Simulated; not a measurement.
# Sb4C3: one candidate of a structure search, part 2 of 3

Where does this trial cell of Sb4C3 go when cell and atoms are let free?

DFT PBE, scalar-relativistic, plane waves, PAW. Earlier steps stand in the parts before.

### 3 A loose first relaxation

File input.yaml:

```yaml
crystal:
  lattice:
    - [3.43414222, 0.0, 0.0]
    - [-1.71707111, 2.9740544, 0.0]
    - [0.0, 0.0, 13.55058461]
  atoms:
    - { symbol: Sb, position: [0.33333333, 0.66666667, 0.3713778] }
    - { symbol: Sb, position: [0.66666667, 0.33333333, 0.6286222] }
    - { symbol: Sb, position: [0.66666667, 0.33333333, 0.87526989] }
    - { symbol: Sb, position: [0.33333333, 0.66666667, 0.12473011] }
    - { symbol: C, position: [0.0, 0.0, 0.24493176] }
    - { symbol: C, position: [0.0, 0.0, 0.75506824] }
    - { symbol: C, position: [0.0, 0.0, 0.5] }
basis:
  ecutwfc: 420
kpoints:
  mp_grid: { grid: [6, 6, 2] }
hamiltonian:
  xc: pbe
scf:
  occupations: { method: gaussian, width: 0.1 }
  lower_state_search: "off"
output:
  forces: true
  stress: true
  eigenvalues: true
relax:
  adjacent_minimum: "off"
  f_tol: 0.04
  max_steps: 70
  cell: { stress_tol: 0.4 }
```

The run is started by

```console
> dft run input.yaml --threads 1 --pin off --max-ram 2048MiB --backend cpu --events-out ev --progress --plain --runs-dir out
```

The log of the run:

```text
Warning: RAYON_NUM_THREADS=1 ignored (pool sized by the plan → 1); use --threads N
Engine: dft, x86_64-unknown-linux-gnu
Pseudopotentials: kind: paw
Pseudopotential: Sb, paw, valence charge 15, recommended cutoff 420 eV (normal), Sb.paw
Pseudopotential: C, paw, valence charge 4, recommended cutoff 420 eV (normal), C.paw
Functional definition: PBE
  parameter kappa = 0.804
  parameter beta = 0.06672455060314922
  exchange = pbe_x(kappa = kappa, mu = beta*pi^2/3)
  correlation = pbe_c(beta = beta)
Crystal: 7 atoms, lattice volume = 138.397 Å³
Basis set: ecut = 420 eV, 2697 PW (Γ), exchange–correlation on 48×48×192 points (8 copies of the dense FFT grid, shifted against one another)
Bands: 44, of which v1, the nominal top of the filled ones, is band 36 counted from 1 (35 counted from 0)
Symmetry: 12 space group operations
Space group: P-3m1 (ITA 164), of the structure as read, at distance tolerance 5.2e-5 Å
k-points: 14 of 72
Non-local potential: Sb, projectors of the file, l = 0: 2, l = 1: 2, l = 2: 2, l = 3: 2
Non-local potential: C, projectors of the file, l = 0: 2, l = 1: 2, l = 2: 1
PAW form: soft (Blöchl's): semilocal exchange-correlation on the pseudo side does not see the compensation charge
PAW one-centre angular grid: Sb, 590 points (default); XC on 64 Gauss nodes
PAW one-centre angular grid: C, 110 points (default); XC on 64 Gauss nodes
Initial density: superposition of atomic densities (neutral atoms: chi_scale 0, normalization atom), corrected by the library's trained network
Initial wavefunctions: pseudopotential atomic-orbital guess
Functional: x = pbe(κ = 0.804, μ = 0.2195149727645171), c = pbe(β = 0.06672455060314922)
SCF iter   1: F=—  HF=-26679.453225 eV  |F-HF|=—  |Δ(HF+E_count)|=         —  Δρ=8.01e-3  dr2=3.59e-1  ethr=1.77e-3  ⟨swp⟩=6.4  Hψ=2459  notcnv=0
preconditioner: auto → Resta (q_TF=auto, 2.447 Å⁻¹)  ε∞=6.3  [insulator: Δε(μ)=0.113 eV  Ē_g=7.738 eV  σ=0.100 eV  W_gap=0.53  n_scr=40 (ndim 8)  ℏωp=17.9 eV  f_vac=0.000  D(μ)=1.89/eV (n_scr^D=6)  ε∞_Penn≈6.3]
SCF iter   2: F=—  HF=-26679.424383 eV  |F-HF|=—  |Δ(HF+E_count)|=   2.88e-2  Δρ=2.87e-3  dr2=3.09e-2  ethr=4.98e-4  ⟨swp⟩=1.0  Hψ=728  notcnv=0  defer=1
preconditioner: auto → Kerker (q_TF=auto, 2.447 Å⁻¹)  [metal: Δε(μ)=0.045 eV  Ē_g=7.738 eV  σ=0.100 eV  W_gap=0.24  n_scr=40 (ndim 8)  ℏωp=17.9 eV  f_vac=0.000  D(μ)=2.26/eV (n_scr^D=6)]
SCF iter   3: F=—  HF=-26679.421183 eV  |F-HF|=—  |Δ(HF+E_count)|=   3.20e-3  Δρ=9.28e-4  dr2=6.97e-3  ethr=4.29e-5  ⟨swp⟩=1.9  Hψ=650  notcnv=0  defer=1
SCF iter   4: F=—  HF=-26679.420932 eV  |F-HF|=—  |Δ(HF+E_count)|=   2.52e-4  Δρ=4.25e-4  dr2=8.71e-4  ethr=9.69e-6  ⟨swp⟩=1.3  Hψ=579  notcnv=0  defer=1
SCF iter   5: F=—  HF=-26679.420792 eV  |F-HF|=—  |Δ(HF+E_count)|=   1.40e-4  Δρ=1.93e-4  dr2=1.46e-4  ethr=1.21e-6  ⟨swp⟩=2.6  Hψ=759  notcnv=0  defer=1
SCF iter   6: F=—  HF=-26679.420781 eV  |F-HF|=—  |Δ(HF+E_count)|=   1.11e-5  Δρ=8.36e-5  dr2=3.57e-5  ethr=2.03e-7  ⟨swp⟩=3.0  Hψ=1089  notcnv=0  defer=1
SCF iter   7: F=—  HF=-26679.420756 eV  |F-HF|=—  |Δ(HF+E_count)|=   2.49e-5  Δρ=1.84e-5  dr2=1.85e-6  ethr=4.96e-8  ⟨swp⟩=1.1  Hψ=576  notcnv=0  defer=1
SCF iter   8: F=-26679.420756 eV  HF=-26679.420756 eV  |F-HF|=3.81e-8  |Δ(HF+E_count)|=   8.40e-8  Δρ=4.70e-6  dr2=9.49e-8  ethr=1.39e-10  ⟨swp⟩=9.0  Hψ=3075  notcnv=0
SCF 1 converged in 8 iterations: F = -26679.420756 eV  dr2 = 9.49e-8
relax step   1: F+E_penalty+E_count = -26679.42075565 eV  Δ(F+E_penalty+E_count) = +0.000e0 eV  max|allowed force component| = 1.908e0 eV/Å  Δτ_max = 0.0000 Å  P = -10.301 GPa  Ω = 138.397 Å³  (8 SCF iters, dr2 threshold 1.00e-7 eV, accepted)
Crystal: 7 atoms, lattice volume = 128.365 Å³
Basis set: ecut = 420 eV, 2527 PW (Γ), exchange–correlation on 48×48×192 points (8 copies of the dense FFT grid, shifted against one another)
Initial density: handed on by an earlier stage of this run
Initial wavefunctions: those handed on with the density
iter 1 solved again at ethr=2.14e-3 eV; its pass at ethr=3.10e-3 eV (dr2=1.54e0 eV) is discarded
SCF iter   1: F=—  HF=-26680.824449 eV  |F-HF|=—  |Δ(HF+E_count)|=         —  Δρ=2.07e-2  dr2=1.54e0  ethr=2.14e-3  ⟨swp⟩=1.0  Hψ=3074  notcnv=0
preconditioner: auto → Resta (q_TF=auto, 2.478 Å⁻¹)  ε∞=5.8  [insulator: Δε(μ)=0.132 eV  Ē_g=8.460 eV  σ=0.100 eV  W_gap=0.53  n_scr=40 (ndim 8)  ℏωp=18.5 eV  f_vac=0.000  D(μ)=2.22/eV (n_scr^D=6)  ε∞_Penn≈5.8]
SCF iter   2: F=—  HF=-26680.674334 eV  |F-HF|=—  |Δ(HF+E_count)|=   1.50e-1  Δρ=7.55e-3  dr2=1.09e-1  ethr=2.14e-3  ⟨swp⟩=2.1  Hψ=708  notcnv=0
SCF iter   3: F=—  HF=-26680.654853 eV  |F-HF|=—  |Δ(HF+E_count)|=   1.95e-2  Δρ=2.19e-3  dr2=9.99e-3  ethr=1.51e-4  ⟨swp⟩=2.0  Hψ=769  notcnv=0  defer=1
SCF iter   4: F=—  HF=-26680.654311 eV  |F-HF|=—  |Δ(HF+E_count)|=   5.41e-4  Δρ=6.21e-4  dr2=5.14e-4  ethr=1.39e-5  ⟨swp⟩=2.0  Hψ=712  notcnv=0  defer=1
SCF iter   5: F=—  HF=-26680.654444 eV  |F-HF|=—  |Δ(HF+E_count)|=   1.33e-4  Δρ=1.19e-4  dr2=2.77e-5  ethr=7.14e-7  ⟨swp⟩=2.0  Hψ=782  notcnv=0  defer=1
SCF iter   6: F=—  HF=-26680.654452 eV  |F-HF|=—  |Δ(HF+E_count)|=   8.17e-6  Δρ=3.99e-5  dr2=4.58e-6  ethr=3.85e-8  ⟨swp⟩=2.6  Hψ=988  notcnv=0  defer=1
SCF iter   7: F=-26680.654454 eV  HF=-26680.654454 eV  |F-HF|=3.83e-8  |Δ(HF+E_count)|=   1.43e-6  Δρ=5.81e-6  dr2=1.23e-7  ethr=9.72e-10  ⟨swp⟩=7.6  Hψ=2611  notcnv=0
SCF 2 converged in 7 iterations: F = -26680.654454 eV  dr2 = 1.23e-7
relax step   2: F+E_penalty+E_count = -26680.65445372 eV  Δ(F+E_penalty+E_count) = -1.234e0 eV  max|allowed force component| = 1.740e0 eV/Å  Δτ_max = 0.1386 Å  P = -3.687 GPa  Ω = 128.365 Å³  energy of the carried Pulay correction = +8.106e-3 eV  (7 SCF iters, dr2 threshold 7.00e-7 eV, accepted)
Crystal: 7 atoms, lattice volume = 117.491 Å³
Basis set: ecut = 420 eV, 2357 PW (Γ), exchange–correlation on 48×48×192 points (8 copies of the dense FFT grid, shifted against one another)
iter 1 solved again at ethr=1.43e-3 eV; its pass at ethr=3.10e-3 eV (dr2=1.03e0 eV) is discarded
SCF iter   1: F=—  HF=-26681.061497 eV  |F-HF|=—  |Δ(HF+E_count)|=         —  Δρ=2.53e-2  dr2=1.04e0  ethr=1.43e-3  ⟨swp⟩=1.0  Hψ=3206  notcnv=0
preconditioner: auto → Kerker (q_TF=auto, 2.514 Å⁻¹)  [metal: Δε(μ)=0.049 eV  Ē_g=9.335 eV  σ=0.100 eV  W_gap=0.26  n_scr=38 (ndim 8)  ℏωp=19.4 eV  f_vac=0.002  D(μ)=4.87/eV (n_scr^D=52)]
SCF iter   2: F=—  HF=-26680.851588 eV  |F-HF|=—  |Δ(HF+E_count)|=   2.10e-1  Δρ=8.48e-3  dr2=1.17e-1  ethr=1.43e-3  ⟨swp⟩=2.0  Hψ=850  notcnv=0
SCF iter   3: F=—  HF=-26680.834007 eV  |F-HF|=—  |Δ(HF+E_count)|=   1.76e-2  Δρ=3.60e-3  dr2=2.62e-2  ethr=1.62e-4  ⟨swp⟩=1.9  Hψ=746  notcnv=0  defer=2
SCF iter   4: F=—  HF=-26680.831251 eV  |F-HF|=—  |Δ(HF+E_count)|=   2.76e-3  Δρ=7.08e-4  dr2=9.02e-4  ethr=3.64e-5  ⟨swp⟩=2.0  Hψ=806  notcnv=0  defer=2
SCF iter   5: F=—  HF=-26680.831256 eV  |F-HF|=—  |Δ(HF+E_count)|=   4.61e-6  Δρ=3.01e-4  dr2=2.42e-4  ethr=1.25e-6  ⟨swp⟩=2.0  Hψ=880  notcnv=0  defer=2
SCF iter   6: F=—  HF=-26680.831244 eV  |F-HF|=—  |Δ(HF+E_count)|=   1.19e-5  Δρ=9.15e-5  dr2=3.08e-5  ethr=3.36e-7  ⟨swp⟩=2.0  Hψ=700  notcnv=0  defer=2
SCF iter   7: F=—  HF=-26680.831243 eV  |F-HF|=—  |Δ(HF+E_count)|=   1.20e-6  Δρ=2.91e-5  dr2=5.10e-6  ethr=4.27e-8  ⟨swp⟩=2.1  Hψ=670  notcnv=0  defer=2
SCF iter   8: F=—  HF=-26680.831242 eV  |F-HF|=—  |Δ(HF+E_count)|=   3.72e-7  Δρ=1.48e-5  dr2=1.29e-6  ethr=7.08e-9  ⟨swp⟩=2.1  Hψ=740  notcnv=0  defer=2
SCF iter   9: F=-26680.831242 eV  HF=-26680.831242 eV  |F-HF|=5.72e-8  |Δ(HF+E_count)|=   7.00e-8  Δρ=5.30e-6  dr2=8.75e-8  ethr=9.72e-10  ⟨swp⟩=7.9  Hψ=2430  notcnv=0
SCF 3 converged in 9 iterations: F = -26680.831242 eV  dr2 = 8.75e-8
relax step   3: F+E_penalty+E_count = -26680.83124204 eV  Δ(F+E_penalty+E_count) = -1.768e-1 eV  max|allowed force component| = 1.095e0 eV/Å  Δτ_max = 0.1936 Å  P = +11.858 GPa  Ω = 117.491 Å³  energy of the carried Pulay correction = +1.761e-2 eV  (9 SCF iters, dr2 threshold 7.00e-7 eV, accepted)
[... from here on, the SCF cycles and remarks between the steps are left out ...]
relax step   4: F+E_penalty+E_count = -26681.40593078 eV  Δ(F+E_penalty+E_count) = -5.747e-1 eV  max|allowed force component| = 5.866e-1 eV/Å  Δτ_max = 0.0780 Å  P = +2.689 GPa  Ω = 126.342 Å³  energy of the carried Pulay correction = +9.816e-3 eV  (8 SCF iters, dr2 threshold 7.00e-7 eV, accepted)
relax step   5: F+E_penalty+E_count = -26681.54293687 eV  Δ(F+E_penalty+E_count) = -1.370e-1 eV  max|allowed force component| = 2.745e-1 eV/Å  Δτ_max = 0.0970 Å  P = +0.980 GPa  Ω = 131.606 Å³  energy of the carried Pulay correction = +5.422e-3 eV  (6 SCF iters, dr2 threshold 7.00e-7 eV, accepted)
relax step   6: F+E_penalty+E_count = -26681.59404832 eV  Δ(F+E_penalty+E_count) = -5.111e-2 eV  max|allowed force component| = 9.829e-2 eV/Å  Δτ_max = 0.1346 Å  P = -0.159 GPa  Ω = 133.371 Å³  energy of the carried Pulay correction = +3.986e-3 eV  (6 SCF iters, dr2 threshold 7.00e-7 eV, accepted)
relax step   7: F+E_penalty+E_count = -26681.62486378 eV  Δ(F+E_penalty+E_count) = -3.082e-2 eV  max|allowed force component| = 2.344e-1 eV/Å  Δτ_max = 0.1816 Å  P = -0.281 GPa  Ω = 131.763 Å³  energy of the carried Pulay correction = +5.293e-3 eV  (8 SCF iters, dr2 threshold 6.04e-7 eV, accepted)
relax step   8: F+E_penalty+E_count = -26681.63865349 eV  Δ(F+E_penalty+E_count) = -1.379e-2 eV  max|allowed force component| = 3.797e-2 eV/Å  Δτ_max = 0.0525 Å  P = -0.065 GPa  Ω = 130.468 Å³  energy of the carried Pulay correction = +6.357e-3 eV  (7 SCF iters, dr2 threshold 7.00e-7 eV, accepted)
relax step   9: F+E_penalty+E_count = -26681.64040060 eV  Δ(F+E_penalty+E_count) = -1.747e-3 eV  max|allowed force component| = 5.832e-2 eV/Å  Δτ_max = 0.0096 Å  P = +0.007 GPa  Ω = 130.017 Å³  energy of the carried Pulay correction = +6.729e-3 eV  (5 SCF iters, dr2 threshold 6.86e-7 eV, accepted)
relax step  10: F+E_penalty+E_count = -26681.64081523 eV  Δ(F+E_penalty+E_count) = -4.146e-4 eV  max|allowed force component| = 1.760e-2 eV/Å  Δτ_max = 0.0280 Å  P = +0.088 GPa  Ω = 129.570 Å³  energy of the carried Pulay correction = +7.101e-3 eV  (7 SCF iters, dr2 threshold 2.13e-7 eV, accepted)
Basis set: ecut = 420 eV, 2551 PW (Γ), exchange–correlation on 48×48×180 points (8 copies of the dense FFT grid, shifted against one another)
Initial wavefunctions: pseudopotential atomic-orbital guess (no wavefunctions were taken with the density)
iter 1 solved again at ethr=4.71e-7 eV; its pass at ethr=3.10e-3 eV (dr2=3.39e-4 eV) is discarded
SCF iter   1: F=—  HF=-26681.634813 eV  |F-HF|=—  |Δ(HF+E_count)|=         —  Δρ=1.52e-4  dr2=5.75e-6  ethr=4.71e-7  ⟨swp⟩=3.0  Hψ=3891  notcnv=0
preconditioner: auto → Kerker (q_TF=auto, 2.474 Å⁻¹)  [metal: Δε(μ)=0.064 eV  Ē_g=8.720 eV  σ=0.100 eV  W_gap=0.34  n_scr=40 (ndim 8)  ℏωp=18.5 eV  f_vac=0.000  D(μ)=3.38/eV (n_scr^D=14)]
SCF iter   2: F=—  HF=-26681.634815 eV  |F-HF|=—  |Δ(HF+E_count)|=   2.36e-6  Δρ=7.86e-5  dr2=9.62e-7  ethr=7.99e-9  ⟨swp⟩=2.0  Hψ=823  notcnv=0
SCF iter   3: F=—  HF=-26681.634820 eV  |F-HF|=—  |Δ(HF+E_count)|=   4.75e-6  Δρ=2.08e-5  dr2=7.41e-8  ethr=1.34e-9  ⟨swp⟩=2.0  Hψ=839  notcnv=0
SCF iter   4: F=-26681.634820 eV  HF=-26681.634820 eV  |F-HF|=2.04e-9  |Δ(HF+E_count)|=   3.48e-7  Δρ=1.34e-6  dr2=4.15e-9  ethr=6.22e-12  ⟨swp⟩=4.1  Hψ=2760  notcnv=0
SCF 11 converged in 4 iterations: F = -26681.634820 eV  dr2 = 4.15e-9
relax step  11: F+E_penalty+E_count = -26681.63482016 eV  Δ(F+E_penalty+E_count) = +5.995e-3 eV  max|allowed force component| = 1.721e-2 eV/Å  Δτ_max = 0.0000 Å  P = +0.057 GPa  Ω = 129.570 Å³  stress off target by 7.00e-2 GPa  SCF on the basis re-selected at this cell (its energy is not comparable with the rows above)  (4 SCF iters)
basis re-selected at this cell: Δ(F+E_penalty+E_count) = +5.995e-3 eV, ΔP = -0.031 GPa vs the last step (what re-selecting the basis moved, of the pressure what is left beyond the Pulay correction that the steps carried, after the strain that the cell walked since its last selection, with what the two solves' SCF thresholds leave and, on support functions, any second-order correction that the steps lacked; it is no measure of the basis error at this ecutwfc). The dense FFT grid was sized anew with the basis: this SCF ran on 24×24×90 points, the steps before it on 24×24×96, so part of this shift can come from that change (see relax.cell in the input reference). This SCF's stress stands 7.00e-2 GPa from its target on what of the cell is left free (relax.cell.stress_tol is 4.00e-1 GPa) and its largest allowed force component is 1.72e-2 eV/Å (relax.f_tol is 4.00e-2 eV/Å): within both
SCF converged after 4 iterations
Free energy (F): -26681.634820 eV
Harris-Foulkes:  -26681.634820 eV  (|F-HF|=2.04e-9)
Internal energy: -26681.617907 eV  (E = F + TS)
E sigma→0 (E₀):  -26681.626363 eV
Entropy (-TS):   -0.016913 eV (-2.416 meV/atom)
Fermi energy:    11.099986 eV
--- Per-component energies (eV) ---
  E_band       = -561.126472
  E_kinetic    = 1079.765286
  E_local      = -6238.392854  (includes V_loc(G=0)·N_el)
  E_nonlocal   = 1533.551873
  E_hartree    = 2810.782584
  E_xc         = -695.012689
  E_vxc        = -559.885852  (∫ρ·V_xc dr)
  E_paw        = -18598.641679  (= ΣΔE_a)
  E_vpaw       = -1997.730948  (= ΣTr[D̂ρ^β])
  E_aug_tail   = 0.000007  (compensation charges beyond the density's cutoff)
  E_ewald      = -6573.670435
  E_smearing   = -0.016913  (= −TS)
  E_closure    = -0.000000  (closes the sum)
  Σ components = -26681.634820   (vs F -26681.634820, Δ=0.00e0)
--- Forces (eV/Å), atoms counted from 1 ---
  atom   1  Sb     0.00000000    -0.00000000    -0.01093869
  atom   2  Sb    -0.00000000     0.00000000     0.01093869
  atom   3  Sb     0.00000000     0.00000000    -0.01721393
  atom   4  Sb    -0.00000000    -0.00000000     0.01721393
  atom   5  C      0.00000000     0.00000000     0.01046186
  atom   6  C      0.00000000    -0.00000000    -0.01046186
  atom   7  C      0.00000000     0.00000000     0.00000000
  max |Σ_I F_I| component: 1.62e-17 eV/Å
--- Stress (GPa, compression-positive) ---
        0.069952      -0.000000      -0.000000
       -0.000000       0.069952      -0.000000
       -0.000000      -0.000000       0.030063
  P = ⅓ Tr σ = 0.0567 GPa (0.567 kbar)
--- Band table (eV; the first three rows and the last of 14) ---
  k-point 0: bands = ["-18.3947", "-18.3887", "-18.3654", "-18.3654", "-18.3635", "-18.3635", "-18.3422", "-18.3422", "-18.3299", "-18.3299", "-18.0939", "-18.0939", "-18.0921", "-18.0921", "-18.0494", "-18.0444", "-18.0095", "-18.0095", "-18.0032", "-18.0032", "-3.6288", "-3.1955", "-3.0918", "0.0741", "3.0511", "5.2119", "5.9244", "9.6719", "9.9496", "9.9496", "10.0090", "10.0090", "10.1201", "10.1201", "10.6578", "12.8549", "12.8607", "13.4959", "14.4155", "14.4155", "14.8542", "15.7202", "15.7202", "16.2451"]
  k-point 1: bands = ["-18.3947", "-18.3887", "-18.3654", "-18.3654", "-18.3635", "-18.3635", "-18.3422", "-18.3422", "-18.3299", "-18.3299", "-18.0939", "-18.0939", "-18.0921", "-18.0921", "-18.0494", "-18.0443", "-18.0095", "-18.0095", "-18.0032", "-18.0032", "-3.5597", "-3.3993", "-2.9424", "0.0124", "3.8115", "3.8349", "7.0336", "8.7452", "9.9474", "9.9474", "10.0124", "10.0124", "10.1189", "10.1189", "11.4877", "12.1532", "13.1536", "13.5318", "14.4158", "14.4158", "14.8968", "15.6868", "15.6868", "16.3410"]
  k-point 2: bands = ["-18.3888", "-18.3841", "-18.3668", "-18.3615", "-18.3538", "-18.3497", "-18.3480", "-18.3407", "-18.3364", "-18.3295", "-18.0996", "-18.0973", "-18.0772", "-18.0745", "-18.0379", "-18.0320", "-18.0177", "-18.0117", "-18.0094", "-18.0038", "-3.1850", "-2.7562", "-2.6641", "0.5168", "3.4127", "5.1927", "6.0371", "7.7253", "7.8131", "8.1665", "9.3034", "9.4688", "9.5572", "10.3886", "11.1132", "11.7747", "13.2061", "13.4444", "14.2035", "14.4560", "14.6639", "15.0191", "15.2054", "16.0507"]
  k-point 13: bands = ["-18.3798", "-18.3699", "-18.3699", "-18.3432", "-18.3427", "-18.3427", "-18.3356", "-18.3303", "-18.3276", "-18.3276", "-18.0859", "-18.0800", "-18.0532", "-18.0532", "-18.0279", "-18.0255", "-18.0255", "-18.0147", "-17.9952", "-17.9952", "0.4958", "0.5804", "0.7587", "1.6576", "1.6576", "2.4324", "2.4324", "5.4520", "5.4520", "6.2473", "6.6980", "6.6980", "8.7958", "8.9271", "9.3455", "9.3455", "10.8018", "10.8018", "12.6311", "13.9758", "14.4144", "14.4144", "15.6711", "15.6711"]
--- Relaxed structure (10 steps of the walk, 10 accepted, 1 SCFs on fresh bases) ---
  F+E_penalty+E_count = -26681.63482016 eV   max|allowed force component| = 1.721e-2 eV/Å   (the final SCF, on the basis selected at the relaxed cell)
  cell:  # Å, volume = 129.5696 Å³
    - [3.412100106193667, 0.0, 3.409722919203854e-34]
    - [-1.7060500530968334, 2.9549653722192963, 8.630311878036076e-34]
    - [1.3454229899227625e-33, 4.708980464729668e-33, 12.85076912879176]
  atoms:
    - { symbol: Sb, position: [0.33333333333333337, 0.6666666666666667, 0.3864531628395089] }
    - { symbol: Sb, position: [0.6666666666666665, 0.33333333333333337, 0.6135468371604914] }
    - { symbol: Sb, position: [0.6666666666666665, 0.33333333333333337, 0.8808965237103161] }
    - { symbol: Sb, position: [0.33333333333333337, 0.6666666666666667, 0.11910347628968386] }
    - { symbol: C, position: [1.0319382099304641e-34, 4.640970228534929e-34, 0.19264053727410432] }
    - { symbol: C, position: [5.985314478295427e-34, 3.237886205954603e-34, 0.8073594627258958] }
    - { symbol: C, position: [5.619184576116876e-34, 4.748899768733417e-34, 0.5000000000000001] }
```

Wall time 72 s (1 thread of Intel Xeon Platinum 8375C at 2.90GHz (Ice Lake), shared host); peak memory 0.66 GiB.

The steps of the relaxation:

```csv
step,energy from step 1 (eV/cell),largest force component (eV/Å),pressure (GPa),volume (Å³)
1,0.0000,1.9084,-10.30,138.40
2,-1.2337,1.7401,-3.69,128.36
3,-1.4105,1.0952,11.86,117.49
4,-1.9852,0.5866,2.69,126.34
5,-2.1222,0.2745,0.98,131.61
6,-2.1733,0.0983,-0.16,133.37
7,-2.2041,0.2344,-0.28,131.76
8,-2.2179,0.0380,-0.07,130.47
9,-2.2196,0.0583,0.01,130.02
10,-2.2201,0.0176,0.09,129.57
11,-2.2141,0.0172,0.06,129.57
```

Step 1 is the start. Step 11 repeats the geometry before it on a plane-wave basis chosen anew for that cell, so its energy need not be comparable with the rows above.

|  | before | after | change |
| --- | --- | --- | --- |
| a (Å) | 3.434 | 3.412 | -0.6 % |
| b (Å) | 3.434 | 3.412 | -0.6 % |
| c (Å) | 13.551 | 12.851 | -5.2 % |
| volume (Å³/atom) | 19.77 | 18.51 | -6.4 % |
| shortest distance (Å) | 2.566 | 2.185 | -14.8 % |
| space group (0.01 Å) | P-3m1 | P-3m1 | same |

Forces and stress were held to the start's 12 operations: a distortion of lower symmetry was not tested.

(Continued in part 3 of 3.)
